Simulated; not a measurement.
# Al2O3: freezing in a mode

The task, for Al2O3: freeze in mode 20 at growing amplitude.

Program: an electronic-structure code. Level of theory: DFT PBE, scalar-relativistic, plane waves, PAW. These are calculated values, not measurements.

2 further runs of the same task are left out: 1 that didn't finish, 1 set aside as unsound or not needed. Runs told in other sessions of the task aren't counted.

## Step 1: Starting point

Symmetry: R-3c, No. 167, trigonal system. Conventional cell: a = 4.809 Å, b = 4.809 Å, c = 13.123 Å, α = 90.00°, β = 90.00°, γ = 120.00°. Al (site symmetry 3) has 6 O at 1.87 to 1.99 Å in its first shell of neighbours. O (site symmetry 2) has 4 Al at 1.87 to 1.99 Å in its first shell of neighbours.

As a file:

```
CELL_PARAMETERS angstrom
2.40435 1.38815 4.37448
-2.40435 1.38815 4.37448
0.00000 -2.77631 4.37448
ATOMIC_POSITIONS crystal
Al 0.85215 0.85215 0.85215
Al 0.64785 0.64785 0.64785
Al 0.14785 0.14785 0.14785
Al 0.35215 0.35215 0.35215
O 0.05618 0.44382 0.75000
O 0.75000 0.05618 0.44382
O 0.44382 0.75000 0.05618
O 0.94382 0.55618 0.25000
O 0.25000 0.94382 0.55618
O 0.55618 0.25000 0.94382
```

This cell was relaxed beforehand with the same method: volume 8.76 Å³/atom, gap on the mesh 5.85 eV.

## Step 2: Zero of energy

The reference gives a free energy of -5569.6089 eV, pressure 0.02 GPa, largest force 0.000 eV/Å and gap on the mesh 5.85 eV. It was computed beforehand with the settings of the runs below.

## Step 3: The scan: freezing in a mode

Mode 20 of the phonon run on this cell, counted from the lowest, is frozen in: each atom moves by x times its row below, so x is the largest displacement.

```
atom      ux      uy      uz
 Al1   0.000   0.000   0.320
 Al2   0.000   0.000   0.320
 Al3   0.000   0.000   0.320
 Al4   0.000   0.000   0.320
  O5   0.000   0.933  -0.359
  O6  -0.808  -0.467  -0.359
  O7   0.808  -0.467  -0.359
  O8   0.000   0.933  -0.359
  O9  -0.808  -0.467  -0.359
 O10   0.808  -0.467  -0.359
```

## Step 4: Point x = -0.300 Å

Input file input.yaml:

```yaml
crystal:
  lattice:
    - [2.4043544195, 1.3881546713, 4.3744828561]
    - [-2.4043544195, 1.3881546713, 4.3744828561]
    - [0.0, -2.7763093427, 4.3744828561]
  atoms:
    - { symbol: Al, position: [0.8448433969, 0.8448433969, 0.8448433969] }
    - { symbol: Al, position: [0.6405475327, 0.6405475327, 0.6405475327] }
    - { symbol: Al, position: [0.1405475327, 0.1405475327, 0.1405475327] }
    - { symbol: Al, position: [0.3448433969, 0.3448433969, 0.3448433969] }
    - { symbol: O, position: [0.030774689, 0.4184215042, 0.8254412963] }
    - { symbol: O, position: [0.8254412963, 0.030774689, 0.4184215042] }
    - { symbol: O, position: [0.4184215042, 0.8254412963, 0.030774689] }
    - { symbol: O, position: [0.9184215042, 0.530774689, 0.3254412963] }
    - { symbol: O, position: [0.3254412963, 0.9184215042, 0.530774689] }
    - { symbol: O, position: [0.530774689, 0.3254412963, 0.9184215042] }
basis:
  ecutwfc: 420
kpoints:
  mp_grid: { grid: [6, 6, 6] }
hamiltonian:
  xc: pbe
scf:
  occupations: { method: gaussian, width: 0.05 }
output:
  forces: true
  stress: true
  eigenvalues: true
```

Launch:

```bash
dft run input.yaml --threads 2 --pin off --max-ram 5120MiB --backend cpu --events-out ev --progress --plain --runs-dir out
```

Output (excerpt; [...] marks lines left out):

```text
Warning: RAYON_NUM_THREADS=2 ignored (pool sized by the plan → 2); use --threads N
[...]
Pseudopotentials: kind: paw
Pseudopotential: Al, paw, valence charge 3, recommended cutoff 420 eV (normal), Al.paw
Pseudopotential: O, paw, valence charge 6, recommended cutoff 420 eV (normal), O.paw
Functional definition: PBE
[...]
Crystal: 10 atoms, lattice volume = 87.602 Å³
Basis set: ecut = 420 eV, 1707 PW (Γ), exchange–correlation on 72×72×72 points (8 copies of the dense FFT grid, shifted against one another)
Bands: 34, of which v1, the nominal top of the filled ones, is band 24 counted from 1 (23 counted from 0)
Symmetry: 6 space group operations
Space group: R3c (ITA 161), of the structure as read, at distance tolerance 4.4e-5 Å
[...]
E sigma→0 (E₀):  -5563.442718 eV
Fermi energy:    9.793284 eV
[...]
--- Forces (eV/Å), atoms counted from 1 ---
  atom   1  Al     0.00000000    -0.00000000     0.89593885
  atom   2  Al    -0.00000000    -0.00000000     6.89833873
  atom   3  Al     0.00000000    -0.00000000     6.89833873
  atom   4  Al    -0.00000000    -0.00000000     0.89593885
  atom   5  O     -3.75829902     6.44341430    -2.59805607
  atom   6  O     -3.70101096    -6.47648958    -2.59805607
  atom   7  O      7.45930998     0.03307528    -2.59805607
  atom   8  O      3.75829902     6.44341430    -2.59805607
[...]
--- Stress (GPa, compression-positive) ---
       41.367075       0.000000      -0.000000
       -0.000000      41.367075       0.000000
        0.000000       0.000000      18.959821
  P = ⅓ Tr σ = 33.8980 GPa (338.980 kbar)
--- Band table (eV; the first three rows and the last of 32) ---
[...]
```

It took 5 s on 2 threads of Arm Neoverse V1, shared host; peak memory 0.34 GiB.

## Step 5: Point x = 0.225 Å

Input file input.yaml:

```yaml
crystal:
  lattice:
    - [2.4043544195, 1.3881546713, 4.3744828561]
    - [-2.4043544195, 1.3881546713, 4.3744828561]
    - [0.0, -2.7763093427, 4.3744828561]
  atoms:
    - { symbol: Al, position: [0.8576263335, 0.8576263335, 0.8576263335] }
    - { symbol: Al, position: [0.6533304693, 0.6533304693, 0.6533304693] }
    - { symbol: Al, position: [0.1533304693, 0.1533304693, 0.1533304693] }
    - { symbol: Al, position: [0.3576263335, 0.3576263335, 0.3576263335] }
    - { symbol: O, position: [0.07522802, 0.4628748352, 0.6934190278] }
    - { symbol: O, position: [0.6934190278, 0.07522802, 0.4628748352] }
    - { symbol: O, position: [0.4628748352, 0.6934190278, 0.07522802] }
    - { symbol: O, position: [0.9628748352, 0.57522802, 0.1934190278] }
    - { symbol: O, position: [0.1934190278, 0.9628748352, 0.57522802] }
    - { symbol: O, position: [0.57522802, 0.1934190278, 0.9628748352] }
basis:
  ecutwfc: 420
kpoints:
  mp_grid: { grid: [6, 6, 6] }
hamiltonian:
  xc: pbe
scf:
  occupations: { method: gaussian, width: 0.05 }
output:
  forces: true
  stress: true
  eigenvalues: true
```

Launch:

```bash
dft run input.yaml --threads 2 --pin off --max-ram 5120MiB --backend cpu --events-out ev --progress --plain --runs-dir out
```

Output (excerpt; [...] marks lines left out):

```text
[...]
SCF converged after 6 iterations
Free energy (F): -5566.344430 eV
[...]
E sigma→0 (E₀):  -5566.344430 eV
Fermi energy:    9.991180 eV
[...]
--- Forces (eV/Å), atoms counted from 1 ---
  atom   1  Al     0.00000000     0.00000000    -4.21561295
  atom   2  Al     0.00000000     0.00000000    -0.95427967
  atom   3  Al    -0.00000000     0.00000000    -0.95427967
  atom   4  Al    -0.00000000     0.00000000    -4.21561295
  atom   5  O     -1.96219346    -4.34321948     1.72328008
  atom   6  O      4.74243513     0.47230035     1.72328008
  atom   7  O     -2.78024167     3.87091912     1.72328008
  atom   8  O      1.96219346    -4.34321948     1.72328008
[...]
--- Stress (GPa, compression-positive) ---
       22.552373       0.000000       0.000000
       -0.000000      22.552373       0.000000
        0.000000       0.000000      10.964860
  P = ⅓ Tr σ = 18.6899 GPa (186.899 kbar)
--- Band table (eV; the first three rows and the last of 32) ---
[...]
```

Wall time 4.9 s (2 threads of Arm Neoverse V1, shared host); peak memory 0.34 GiB.

## Step 6: Changing settings: ecutwfc 550 eV

Changes to input.yaml since step 5:

```diff
@@ -17,3 +17,3 @@
 basis:
-  ecutwfc: 420
+  ecutwfc: "550 eV"
 kpoints:
@@ -26,3 +26,3 @@
   forces: true
+  eigenvalues: true
   stress: true
-  eigenvalues: true
```

Launch:

```bash
dft run input.yaml --threads 2 --pin off --max-ram 5120MiB --backend cpu --events-out ev --progress --plain --runs-dir out
```

Output:

```text
Warning: RAYON_NUM_THREADS=2 ignored (pool sized by the plan → 2); use --threads N
Engine: dft, aarch64-unknown-linux-gnu
[... 4 set-up lines as earlier in the session ...]
  parameter kappa = 0.804
  parameter beta = 0.06672455060314922
  exchange = pbe_x(kappa = kappa, mu = beta*pi^2/3)
  correlation = pbe_c(beta = beta)
Crystal: 10 atoms, lattice volume = 87.602 Å³
Basis set: ecut = 550 eV, 2555 PW (Γ), exchange–correlation on 80×80×80 points (8 copies of the dense FFT grid, shifted against one another)
Bands: 34, of which v1, the nominal top of the filled ones, is band 24 counted from 1 (23 counted from 0)
[... 2 set-up lines as earlier in the session ...]
k-points: 32 of 216 (time reversal used)
Non-local potential: Al, projectors of the file, l = 0: 2, l = 1: 2, l = 2: 1
Non-local potential: O, projectors of the file, l = 0: 2, l = 1: 2, l = 2: 1
PAW form: soft (Blöchl's): semilocal exchange-correlation on the pseudo side does not see the compensation charge
PAW one-centre angular grid: Al, 110 points (default); XC on 64 Gauss nodes
PAW one-centre angular grid: O, 110 points (default); XC on 64 Gauss nodes
Initial density: superposition of atomic densities (neutral atoms: chi_scale 0, normalization atom), corrected by the library's trained network
Initial wavefunctions: pseudopotential atomic-orbital guess
Functional: x = pbe(κ = 0.804, μ = 0.2195149727645171), c = pbe(β = 0.06672455060314922)
SCF iter   1: F=—  HF=-5566.375422 eV  |F-HF|=—  |Δ(HF+E_count)|=         —  Δρ=2.29e-3  dr2=1.78e-3  ethr=1.77e-3  ⟨swp⟩=6.8  Hψ=5602  notcnv=0  defer=28
preconditioner: auto → Resta (q_TF=auto, 2.468 Å⁻¹)  ε∞=3.7  [insulator: Δε(μ)=5.134 eV  Ē_g=16.859 eV  σ=0.050 eV  W_gap=1.00  n_scr=20 (ndim 8)  ℏωp=27.5 eV  f_vac=0.000  D(μ)=0.00/eV (n_scr^D=0)  ε∞_Penn≈3.7]
SCF iter   2: F=—  HF=-5566.376832 eV  |F-HF|=—  |Δ(HF+E_count)|=   1.41e-3  Δρ=1.25e-3  dr2=6.23e-4  ethr=3.71e-6  ⟨swp⟩=2.0  Hψ=2105  notcnv=0  defer=80
SCF iter   3: F=—  HF=-5566.377537 eV  |F-HF|=—  |Δ(HF+E_count)|=   7.06e-4  Δρ=3.45e-4  dr2=6.78e-5  ethr=1.30e-6  ⟨swp⟩=2.7  Hψ=1906  notcnv=0  defer=55
automatic band count: iteration 3 solves 33 bands in place of 34: the levels show a gap, and the empty bands left out lie too high to hold charge; the band table lists the bands solved (type scf.n_extra_bands for more)
SCF iter   4: F=—  HF=-5566.377543 eV  |F-HF|=—  |Δ(HF+E_count)|=   5.83e-6  Δρ=9.12e-5  dr2=3.22e-6  ethr=1.41e-7  ⟨swp⟩=2.0  Hψ=1533  notcnv=0  defer=55
SCF iter   5: F=—  HF=-5566.377546 eV  |F-HF|=—  |Δ(HF+E_count)|=   2.82e-6  Δρ=2.08e-5  dr2=3.54e-7  ethr=6.70e-9  ⟨swp⟩=2.5  Hψ=1748  notcnv=0  defer=55
SCF iter   6: F=-5566.377546 eV  HF=-5566.377546 eV  |F-HF|=1.40e-8  |Δ(HF+E_count)|=   3.49e-7  Δρ=6.19e-6  dr2=2.91e-8  ethr=2.08e-10  ⟨swp⟩=9.7  Hψ=4945  notcnv=0
SCF 1 converged in 6 iterations: F = -5566.377546 eV  dr2 = 2.91e-8
SCF converged after 6 iterations
Free energy (F): -5566.377546 eV
Harris-Foulkes:  -5566.377546 eV  (|F-HF|=1.40e-8)
Internal energy: -5566.377546 eV  (E = F + TS)
E sigma→0 (E₀):  -5566.377546 eV
Fermi energy:    9.991864 eV
--- Per-component energies (eV) ---
  E_band       = 50.427477
  E_kinetic    = 1186.613535
  E_local      = -2071.951945  (includes V_loc(G=0)·N_el)
  E_nonlocal   = 328.482406
  E_hartree    = 769.907585
  E_xc         = -613.634669
  E_vxc        = -696.905984  (∫ρ·V_xc dr)
  E_paw        = -2823.943934  (= ΣΔE_a)
  E_vpaw       = -235.628710  (= ΣTr[D̂ρ^β])
  E_aug_tail   = 0.003874  (compensation charges beyond the density's cutoff)
  E_ewald      = -2341.854398
  E_smearing   = -0.000000  (= −TS)
  E_closure    = 0.000000  (closes the sum)
  Σ components = -5566.377546   (vs F -5566.377546, Δ=0.00e0)
--- Forces (eV/Å), atoms counted from 1 ---
  atom   1  Al    -0.00000000     0.00000000    -4.21655073
  atom   2  Al     0.00000000     0.00000000    -0.95401050
  atom   3  Al    -0.00000000     0.00000000    -0.95401050
  atom   4  Al     0.00000000     0.00000000    -4.21655073
  atom   5  O     -1.96266491    -4.34347691     1.72349986
  atom   6  O      4.74289379     0.47202078     1.72349986
  atom   7  O     -2.78022889     3.87145612     1.72349986
  atom   8  O      1.96266491    -4.34347691     1.72349986
  atom   9  O      2.78022889     3.87145612     1.72349986
  atom  10  O     -4.74289379     0.47202078     1.72349986
  max |Σ_I F_I| component: 1.23e-4 eV/Å
--- Stress (GPa, compression-positive) ---
       22.550709       0.000000       0.000000
        0.000000      22.550709       0.000000
        0.000000       0.000000      10.963380
  P = ⅓ Tr σ = 18.6883 GPa (186.883 kbar)
--- Band table (eV; the first three rows and the last of 32) ---
  k-point 0: bands = ["-11.7452", "-9.6247", "-9.3028", "-9.3028", "-8.9105", "-8.9105", "0.5051", "1.5550", "2.0394", "2.0394", "2.4575", "3.0890", "3.0890", "4.5867", "5.1815", "5.9193", "5.9193", "6.0258", "6.0258", "6.7395", "6.7395", "7.2947", "7.4268", "7.4268", "12.5566", "14.5322", "16.8768", "18.3730", "18.3730", "19.1279", "19.4902", "19.4902", "20.5510"]
  k-point 1: bands = ["-11.6094", "-9.6299", "-9.4507", "-9.3079", "-8.9632", "-8.9494", "0.6688", "1.4707", "1.8303", "2.3743", "2.4226", "3.1793", "3.5262", "4.9219", "5.2523", "5.6538", "5.7861", "5.9938", "6.0175", "6.4236", "6.5659", "7.0732", "7.3326", "7.3812", "13.0731", "14.7051", "16.7906", "18.0482", "18.3905", "19.2132", "19.3912", "19.5854", "20.4400"]
  k-point 2: bands = ["-11.2235", "-10.0381", "-9.4305", "-9.3045", "-9.0807", "-9.0585", "0.9727", "1.4935", "1.7194", "2.3711", "2.9939", "3.7669", "4.3248", "4.5642", "4.8504", "5.0907", "5.7547", "5.8108", "6.0730", "6.1416", "6.4224", "6.8950", "7.2230", "7.2984", "14.0502", "14.9015", "16.7663", "17.5876", "18.4423", "18.6006", "19.1087", "19.2521", "20.2730"]
  k-point 31: bands = ["-10.8251", "-10.8251", "-9.1265", "-9.1265", "-9.1265", "-9.1265", "1.5506", "1.5506", "3.0924", "3.0924", "3.0924", "3.0924", "3.4838", "3.4838", "5.3739", "5.3739", "5.3739", "5.3739", "5.5407", "5.5407", "6.8726", "6.8726", "6.8726", "6.8726", "14.6332", "14.6332", "17.9428", "17.9428", "18.8825", "18.8825", "19.3340", "19.3340", "19.3340"]
```

Wall time 6.9 s (2 threads of Arm Neoverse V1, shared host); peak memory 0.39 GiB.

```
    run     ending  energy change  pressure (GPa)  gap (eV)  force (eV/Å)  cycles   time
 step 5  converged              0            18.7      5.13          5.07       6  4.9 s
variant  converged  -3.3 meV/atom            18.7      5.13          5.07       6  6.9 s
```

Changing the cutoff moves the energy by -3.3 meV/atom. More plane waves (550 against 420 eV) lower the energy, so the reference carries at least that much basis error.

## Step 7: x = -0.150 Å

Input file input.yaml:

```yaml
crystal:
  lattice:
    - [2.4043544195, 1.3881546713, 4.3744828561]
    - [-2.4043544195, 1.3881546713, 4.3744828561]
    - [0.0, -2.7763093427, 4.3744828561]
  atoms:
    - { symbol: Al, position: [0.8484956645, 0.8484956645, 0.8484956645] }
    - { symbol: Al, position: [0.6441998003, 0.6441998003, 0.6441998003] }
    - { symbol: Al, position: [0.1441998003, 0.1441998003, 0.1441998003] }
    - { symbol: Al, position: [0.3484956645, 0.3484956645, 0.3484956645] }
    - { symbol: O, position: [0.0434756407, 0.4311224559, 0.7877206481] }
    - { symbol: O, position: [0.7877206481, 0.0434756407, 0.4311224559] }
    - { symbol: O, position: [0.4311224559, 0.7877206481, 0.0434756407] }
    - { symbol: O, position: [0.9311224559, 0.5434756407, 0.2877206481] }
    - { symbol: O, position: [0.2877206481, 0.9311224559, 0.5434756407] }
    - { symbol: O, position: [0.5434756407, 0.2877206481, 0.9311224559] }
basis:
  ecutwfc: 420
kpoints:
  mp_grid: { grid: [6, 6, 6] }
hamiltonian:
  xc: pbe
scf:
  occupations: { method: gaussian, width: 0.05 }
output:
  forces: true
  stress: true
  eigenvalues: true
  write_density: true
  write_potential: true
  elf: true
  volumetric_format: npy
```

Launch:

```bash
dft run input.yaml --threads 2 --pin off --max-ram 5120MiB --backend cpu --events-out ev --progress --plain --runs-dir out
```

Output:

```text
Warning: RAYON_NUM_THREADS=2 ignored (pool sized by the plan → 2); use --threads N
[... 9 set-up lines as earlier in the session ...]
Crystal: 10 atoms, lattice volume = 87.602 Å³
Basis set: ecut = 420 eV, 1707 PW (Γ), exchange–correlation on 72×72×72 points (8 copies of the dense FFT grid, shifted against one another)
Bands: 34, of which v1, the nominal top of the filled ones, is band 24 counted from 1 (23 counted from 0)
[... 2 set-up lines as earlier in the session ...]
k-points: 32 of 216 (time reversal used)
[... 8 set-up lines as earlier in the session ...]
SCF iter   1: F=—  HF=-5568.219783 eV  |F-HF|=—  |Δ(HF+E_count)|=         —  Δρ=1.78e-3  dr2=1.14e-3  ethr=1.77e-3  ⟨swp⟩=7.1  Hψ=5642  notcnv=0  defer=22
preconditioner: auto → Resta (q_TF=auto, 2.468 Å⁻¹)  ε∞=3.6  [insulator: Δε(μ)=5.512 eV  Ē_g=17.045 eV  σ=0.050 eV  W_gap=1.00  n_scr=20 (ndim 8)  ℏωp=27.5 eV  f_vac=0.000  D(μ)=0.00/eV (n_scr^D=0)  ε∞_Penn≈3.6]
SCF iter   2: F=—  HF=-5568.221581 eV  |F-HF|=—  |Δ(HF+E_count)|=   1.80e-3  Δρ=9.80e-4  dr2=3.65e-4  ethr=2.37e-6  ⟨swp⟩=2.0  Hψ=2115  notcnv=0  defer=71
SCF iter   3: F=—  HF=-5568.222281 eV  |F-HF|=—  |Δ(HF+E_count)|=   7.01e-4  Δρ=1.50e-4  dr2=1.15e-5  ethr=7.60e-7  ⟨swp⟩=2.0  Hψ=1530  notcnv=0  defer=71
SCF iter   4: F=—  HF=-5568.222295 eV  |F-HF|=—  |Δ(HF+E_count)|=   1.37e-5  Δρ=5.91e-5  dr2=1.53e-6  ethr=2.40e-8  ⟨swp⟩=2.1  Hψ=1641  notcnv=0  defer=71
SCF iter   5: F=—  HF=-5568.222296 eV  |F-HF|=—  |Δ(HF+E_count)|=   1.25e-6  Δρ=2.94e-5  dr2=4.64e-7  ethr=3.19e-9  ⟨swp⟩=2.1  Hψ=1724  notcnv=0  defer=71
SCF iter   6: F=-5568.222296 eV  HF=-5568.222296 eV  |F-HF|=9.37e-9  |Δ(HF+E_count)|=   6.33e-8  Δρ=4.57e-6  dr2=1.22e-8  ethr=2.08e-10  ⟨swp⟩=12.1  Hψ=7674  notcnv=0
SCF 1 converged in 6 iterations: F = -5568.222296 eV  dr2 = 1.22e-8
SCF converged after 6 iterations
Free energy (F): -5568.222296 eV
Harris-Foulkes:  -5568.222296 eV  (|F-HF|=9.37e-9)
Internal energy: -5568.222296 eV  (E = F + TS)
E sigma→0 (E₀):  -5568.222296 eV
Fermi energy:    10.144560 eV
--- Per-component energies (eV) ---
  E_band       = 51.774853
  E_kinetic    = 1182.442667
  E_local      = -2036.745040  (includes V_loc(G=0)·N_el)
  E_nonlocal   = 325.279031
  E_hartree    = 755.417768
  E_xc         = -613.006101
  E_vxc        = -696.215787  (∫ρ·V_xc dr)
  E_paw        = -2822.197462  (= ΣΔE_a)
  E_vpaw       = -233.835768  (= ΣTr[D̂ρ^β])
  E_aug_tail   = 0.015155  (compensation charges beyond the density's cutoff)
  E_ewald      = -2359.428314
  E_smearing   = -0.000000  (= −TS)
  E_closure    = -0.000000  (closes the sum)
  Σ components = -5568.222296   (vs F -5568.222296, Δ=0.00e0)
--- Forces (eV/Å), atoms counted from 1 ---
  atom   1  Al     0.00000000    -0.00000000     0.85663835
  atom   2  Al     0.00000000    -0.00000000     2.26793393
  atom   3  Al    -0.00000000    -0.00000000     2.26793393
  atom   4  Al    -0.00000000    -0.00000000     0.85663835
  atom   5  O     -0.82549719     2.66622574    -1.04151996
  atom   6  O     -1.89627063    -2.04801441    -1.04151996
  atom   7  O      2.72176782    -0.61821133    -1.04151996
  atom   8  O      0.82549719     2.66622574    -1.04151996
  atom   9  O     -2.72176782    -0.61821133    -1.04151996
  atom  10  O      1.89627063    -2.04801441    -1.04151996
  max |Σ_I F_I| component: 2.48e-5 eV/Å
--- Stress (GPa, compression-positive) ---
        9.808510       0.000000       0.000000
        0.000000       9.808510       0.000000
        0.000000       0.000000       4.974392
  P = ⅓ Tr σ = 8.1971 GPa (81.971 kbar)
--- Band table (eV; the first three rows and the last of 32) ---
  k-point 0: bands = ["-11.6845", "-9.5141", "-9.2292", "-9.2292", "-8.8810", "-8.8810", "0.5603", "1.5795", "2.0119", "2.0119", "2.7398", "3.1505", "3.1505", "4.3693", "4.8480", "5.9989", "5.9989", "6.0413", "6.0413", "6.8122", "6.8122", "7.3319", "7.3876", "7.3876", "12.9012", "15.3090", "17.2436", "18.5230", "18.5230", "19.1230", "19.5153", "19.5153", "20.2418", "20.9871"]
  k-point 1: bands = ["-11.5479", "-9.5482", "-9.3464", "-9.2438", "-8.9374", "-8.9059", "0.7142", "1.4229", "1.8220", "2.4628", "2.4995", "3.1714", "3.7409", "4.8041", "5.0737", "5.5624", "5.8371", "6.0286", "6.0859", "6.4753", "6.6298", "7.0581", "7.3268", "7.3450", "13.4758", "15.5502", "17.0460", "18.1602", "18.5252", "19.0841", "19.5480", "19.6622", "20.3645", "20.5664"]
  k-point 2: bands = ["-11.1599", "-9.9735", "-9.3133", "-9.2552", "-9.0572", "-8.9901", "0.9652", "1.4511", "1.6737", "2.4086", "3.0996", "3.7192", "4.4023", "4.7295", "4.9847", "5.1831", "5.7448", "5.7912", "6.0119", "6.0541", "6.4668", "6.8721", "7.2061", "7.2377", "14.5929", "15.7452", "16.8397", "17.6937", "18.5468", "18.5871", "19.3446", "19.3659", "20.3056", "20.4540"]
  k-point 31: bands = ["-10.7469", "-10.7469", "-9.0738", "-9.0738", "-9.0738", "-9.0738", "1.7250", "1.7250", "3.0813", "3.0813", "3.0813", "3.0813", "3.4323", "3.4323", "5.3491", "5.3491", "5.4096", "5.4096", "5.4096", "5.4096", "6.9459", "6.9459", "6.9459", "6.9459", "15.1883", "15.1883", "18.0538", "18.0538", "19.1458", "19.1458", "19.5894", "19.5894", "19.5894", "19.5894"]
```

Run time: 6.8 s. Hardware: 2 threads of Arm Neoverse V1, shared host; peak memory 0.35 GiB.

The maps below are laid out on this run's own conventional cell (a, b, c = 4.809, 4.809, 13.123 Å).

Density in a lattice plane of the grid's cell (edges 4.81 and 13.12 Å, at 0.010 of the third edge), which holds Al and O.

Ten even steps from '0' (0.03 e/Å³) to '9' (5.85 e/Å³):
```
00230000
00680000
00000000
00000110
00000791
00000220
00000000
00292000
00172000
00000000
00000320
00000760
00000000
00110000
00980000
00220000
00000000
00002930
00001720
00000000
```
Columns run along the first of these edges and rows up along the second, over one cell in 8 and 20 even steps from the bottom left corner. Atoms in the plane (fractional): Al at (1.00, 0.15), Al at (1.00, 0.36), Al at (1.00, 0.86), Al at (0.00, 0.65), O at (0.32, 0.25), O at (0.38, 0.58), O at (0.63, 0.08), O at (0.71, 0.75).

ELF in the same plane.

Ten even steps from '0' (0.01) to '9' (0.85):
```
04995000
07987001
00782000
01002896
11106868
01003998
00473020
06969101
03989100
00152210
00005995
01107898
00002771
06982001
17777011
07993001
00202740
01009697
00008894
00121520
```
Columns run along the first of these edges and rows up along the second, over one cell in 8 and 20 even steps from the bottom left corner. Atoms in the plane (fractional): Al at (1.00, 0.15), Al at (1.00, 0.36), Al at (1.00, 0.86), Al at (0.00, 0.65), O at (0.32, 0.25), O at (0.38, 0.58), O at (0.63, 0.08), O at (0.71, 0.75).

Both are smooth fields of the valence electrons: close to the nuclei they are not physical.

Maxima of ELF outside the ion cores: 0.87 on the O–Al line, 0.6 Å from O; 0.85 in the shell around O, 0.7 Å from O.

[end of part 1 of 3]
